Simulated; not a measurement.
# Ti2O: tests of the settings, part 2 of 2

This session on Ti2O sets out to see how the occupation rule and width moves the results.

DFT PBEsol, scalar-relativistic, plane waves, PAW. The steps go on from the part before.

## 12. Occupation rule and width set to cold 0.05 eV

File input.yaml:

```yaml
crystal:
  lattice:
    - [2.9193980238, 0.0, 0.0]
    - [-1.4596990119, 2.5282728524, 0.0]
    - [0.0, 0.0, 4.713]
  atoms:
    - { symbol: Ti, position: [0.6666666667, 0.3333333333, 0.27874] }
    - { symbol: Ti, position: [0.3333333333, 0.6666666667, 0.72126] }
    - { symbol: O, position: [0.0, 0.0, 0.0] }
basis:
  ecutwfc: 420
kpoints:
  mp_grid: { grid: [18, 18, 10] }
hamiltonian:
  xc: pbesol
scf:
  occupations: { method: cold, width: 0.05 }
output:
  forces: true
  stress: true
  eigenvalues: true
```

On the command line:

```console
$ dft run input.yaml --threads 1 --pin off --max-ram 2560MiB --backend cpu --events-out ev --progress --plain --runs-dir out
```

Standard output (excerpt; [...] marks lines left out):

```text
Warning: RAYON_NUM_THREADS=1 ignored (pool sized by the plan → 1); use --threads N
[...]
Pseudopotentials: kind: paw
Pseudopotential: Ti, paw, valence charge 12, recommended cutoff 420 eV (normal), Ti.paw
Pseudopotential: O, paw, valence charge 6, recommended cutoff 420 eV (normal), O.paw
Functional definition: PBEsol
[...]
Crystal: 3 atoms, lattice volume = 34.787 Å³
Basis set: ecut = 420 eV, 687 PW (Γ), exchange–correlation on 40×40×64 points (8 copies of the dense FFT grid, shifted against one another)
Bands: 19, of which v1, the nominal top of the filled ones, is band 15 counted from 1 (14 counted from 0)
Symmetry: 12 space group operations
Space group: P-3m1 (ITA 164), of the structure as read, at distance tolerance 3.3e-5 Å
k-points: 330 of 3240
[...]
SCF iter   1: F=—  HF=-5511.739640 eV  |F-HF|=—  |Δ(HF+E_count)|=         —  Δρ=1.38e-2  dr2=6.69e-2  ethr=1.77e-3  ⟨swp⟩=4.2  Hψ=23485  notcnv=0
[...]
Free energy (F): -5511.722647 eV
[...]
E sigma→0 (E₀):  -5511.722686 eV
Entropy (-TS):   0.000118 eV (0.039 meV/atom)
Fermi energy:    16.003247 eV
[...]
--- Forces (eV/Å), atoms counted from 1 ---
  atom   1  Ti    -0.00000000     0.00000000    -1.33626119
  atom   2  Ti     0.00000000    -0.00000000     1.33626119
  atom   3  O      0.00000000     0.00000000     0.00000000
[...]
--- Stress (GPa, compression-positive) ---
        2.757775       0.000000      -0.000000
        0.000000       2.757775       0.000000
       -0.000000      -0.000000       7.739112
  P = ⅓ Tr σ = 4.4182 GPa (44.182 kbar)
--- Band table (eV; the first three rows and the last of 330) ---
  k-point 0: bands = ["-40.8966", "-40.7107", "-17.7516", "-16.9588", "-16.9588", "-16.8441", "-16.8312", "-16.8312", "-4.9989", "8.3491", "10.2190", "10.2190", "12.2691", "15.5635", "16.3488", "16.4359", "16.4359", "16.9298", "16.9298"]
[...]
```

Run time: 27 s. Hardware: 1 thread of Intel Xeon at 2.50GHz (Skylake/Cascade Lake), shared host; peak memory 0.49 GiB.

Result: -1837.2409 eV/atom at zero smearing, pressure 4.42 GPa, largest force 1.336 eV/Å and no gap on the mesh.

## 13. Occupation rule and width: cold 0.3 eV

Edit input.yaml of step 12 so:

```diff
@@ -16,3 +16,3 @@
 scf:
-  occupations: { method: cold, width: 0.05 }
+  occupations: { method: cold, width: 0.3 }
 output:
```

On the command line:

```console
$ dft run input.yaml --threads 1 --pin off --max-ram 2560MiB --backend cpu --events-out ev --progress --plain --runs-dir out
```

Standard output (excerpt; [...] marks lines left out):

```text
Warning: RAYON_NUM_THREADS=1 ignored (pool sized by the plan → 1); use --threads N
[...]
[... 4 set-up lines as earlier in the session ...]
[...]
Crystal: 3 atoms, lattice volume = 34.787 Å³
Basis set: ecut = 420 eV, 687 PW (Γ), exchange–correlation on 40×40×64 points (8 copies of the dense FFT grid, shifted against one another)
Bands: 19, of which v1, the nominal top of the filled ones, is band 15 counted from 1 (14 counted from 0)
[... 2 set-up lines as earlier in the session ...]
k-points: 330 of 3240
[...]
SCF iter   1: F=—  HF=-5511.739142 eV  |F-HF|=—  |Δ(HF+E_count)|=         —  Δρ=1.39e-2  dr2=6.87e-2  ethr=1.77e-3  ⟨swp⟩=3.3  Hψ=21527  notcnv=0
[...]
Free energy (F): -5511.721443 eV
[...]
E sigma→0 (E₀):  -5511.725517 eV
Entropy (-TS):   0.012223 eV (4.074 meV/atom)
Fermi energy:    15.977202 eV
[...]
--- Forces (eV/Å), atoms counted from 1 ---
  atom   1  Ti    -0.00000000     0.00000000    -1.29583355
  atom   2  Ti     0.00000000    -0.00000000     1.29583355
  atom   3  O     -0.00000000     0.00000000     0.00000000
[...]
--- Stress (GPa, compression-positive) ---
        2.876194      -0.000000      -0.000000
        0.000000       2.876194       0.000000
       -0.000000       0.000000       7.712617
  P = ⅓ Tr σ = 4.4883 GPa (44.883 kbar)
--- Band table (eV; the first three rows and the last of 330) ---
  k-point 0: bands = ["-40.9002", "-40.7144", "-17.7569", "-16.9610", "-16.9610", "-16.8497", "-16.8335", "-16.8335", "-5.0008", "8.3486", "10.2168", "10.2168", "12.2728", "15.5629", "16.3452", "16.4351", "16.4351", "16.9291", "16.9291"]
[...]
```

Run time: 26 s. Hardware: 1 thread of Intel Xeon at 2.50GHz (Skylake/Cascade Lake), shared host; peak memory 0.48 GiB.

This run gives -1837.2418 eV/atom at zero smearing, pressure 4.49 GPa, largest force 1.296 eV/Å and no gap on the mesh.

## 14. Occupation rule and width set to tetrahedron

Edit input.yaml of step 13 so:

```diff
@@ -16,3 +16,3 @@
 scf:
-  occupations: { method: cold, width: 0.3 }
+  occupations: { method: tetrahedron }
 output:
```

On the command line:

```console
$ dft run input.yaml --threads 1 --pin off --max-ram 2560MiB --backend cpu --events-out ev --progress --plain --runs-dir out
```

Standard output (excerpt; [...] marks lines left out):

```text
Warning: output.forces, output.stress, relax.cell or npt_langevin: where a Kohn–Sham band that disperses or a degenerate level is filled in part under the method tetrahedron, the forces or the stress that this run publishes need not agree with its energy (scf.occupations.method in the [...]
Warning: RAYON_NUM_THREADS=1 ignored (pool sized by the plan → 1); use --threads N
[...]
[... 4 set-up lines as earlier in the session ...]
[...]
Crystal: 3 atoms, lattice volume = 34.787 Å³
Basis set: ecut = 420 eV, 687 PW (Γ), exchange–correlation on 40×40×64 points (8 copies of the dense FFT grid, shifted against one another)
Bands: 19, of which v1, the nominal top of the filled ones, is band 15 counted from 1 (14 counted from 0)
[... 2 set-up lines as earlier in the session ...]
k-points: 330 of 3240
[...]
SCF converged after 7 iterations
Stability not checked: this state was not tested for a lower state beside it, because cold or Methfessel-Paxton smearing, or corrected tetrahedra, fill the levels in a way that the test cannot read (fill_not_monotonic; see scf.lower_state_search)
Free energy (F): -5511.722656 eV
[...]
E sigma→0 (E₀):  -5511.722656 eV
Entropy (-TS):   0.000002 eV (0.001 meV/atom)
Fermi energy:    16.023170 eV
[...]
--- Forces (eV/Å), atoms counted from 1 ---
  atom   1  Ti    -0.00000000     0.00000000    -1.29564282
  atom   2  Ti     0.00000000    -0.00000000     1.29564282
  atom   3  O     -0.00000000     0.00000000     0.00000000
[...]
--- Stress (GPa, compression-positive) ---
        2.879718       0.000000      -0.000000
        0.000000       2.879718       0.000000
       -0.000000       0.000000       7.487466
  P = ⅓ Tr σ = 4.4156 GPa (44.156 kbar)
--- Band table (eV; the first three rows and the last of 330) ---
  k-point 0: bands = ["-40.8957", "-40.7099", "-17.7536", "-16.9565", "-16.9565", "-16.8461", "-16.8289", "-16.8289", "-5.0002", "8.3489", "10.2177", "10.2177", "12.2702", "15.5630", "16.3476", "16.4374", "16.4374", "16.9315", "16.9315"]
[...]
```

Wall time 23 s (1 thread of Intel Xeon at 2.50GHz (Skylake/Cascade Lake), shared host); peak memory 0.47 GiB.

Result: -1837.2409 eV/atom at zero smearing, pressure 4.42 GPa, largest force 1.296 eV/Å and no gap on the mesh. The log warns that forces and stress under tetrahedra may miss the energy's slope.

## 15. The sweep of the occupation rule and width side by side

Energies are per atom, extrapolated to zero smearing, and count from the base run (18×18×10 mesh through Γ, Gaussian smearing of 0.1 eV). Pressure is positive in compression.

```
     rule, width (eV)  ΔE (meV/atom)  ΔF, free energy (meV/atom)  pressure (GPa)  largest change of a force component (eV/Å)  SCF cycles  CPU time
         Gaussian 0.1           0.00                        0.00            4.43                                       0.000           6      24 s
        Gaussian 0.02          -0.01                        0.65            4.42                                       0.006           6      25 s
         Gaussian 0.3           0.32                       -5.72            4.51                                       0.023           6      26 s
     Fermi–Dirac 0.02          -0.02                        0.50            4.42                                       0.003           6      27 s
      Fermi–Dirac 0.2           5.32                       -22.3            4.75                                       0.087           7      31 s
      Fermi–Dirac 0.3           18.4                       -63.4            5.46                                       0.181           7      33 s
Methfessel–Paxton 0.1           0.00                        0.70            4.42                                       0.000           6      27 s
Methfessel–Paxton 0.5          -0.13                        4.84            4.35                                       0.013           7      21 s
            cold 0.01          -0.01                        0.68            4.42                                       0.008           6      27 s
            cold 0.02          -0.01                        0.68            4.42                                       0.009           6      26 s
            cold 0.05          -0.03                        0.68            4.42                                       0.007           6      26 s
             cold 0.3          -0.97                        1.08            4.49                                       0.033           6      25 s
          tetrahedron          -0.02                        0.68            4.42                                       0.033           7      22 s
```

The times were taken beside other jobs on the same host; read them as orders of magnitude.

## 16. Outcome

What follows sums up all 2 parts.

```
                                       quantity                             value
largest energy shift, occupation rule and width  18.4 meV/atom at Fermi–Dirac 0.3
```

In words: The free energy moves by up to 63.4 meV/atom (Fermi–Dirac 0.3), the energy extrapolated to zero width by up to 18.4. For the widths that shift F most, the extrapolation takes out most of the shift. In a metal, forces and stress under tetrahedra need not match the slope of their energy. The listed cell is far from this method's equilibrium (4.4 GPa, forces up to 1.33 eV/Å), so its values are not those of the relaxed crystal. Spin polarisation is off in the runs that give these values; a magnetic solution could lie lower.
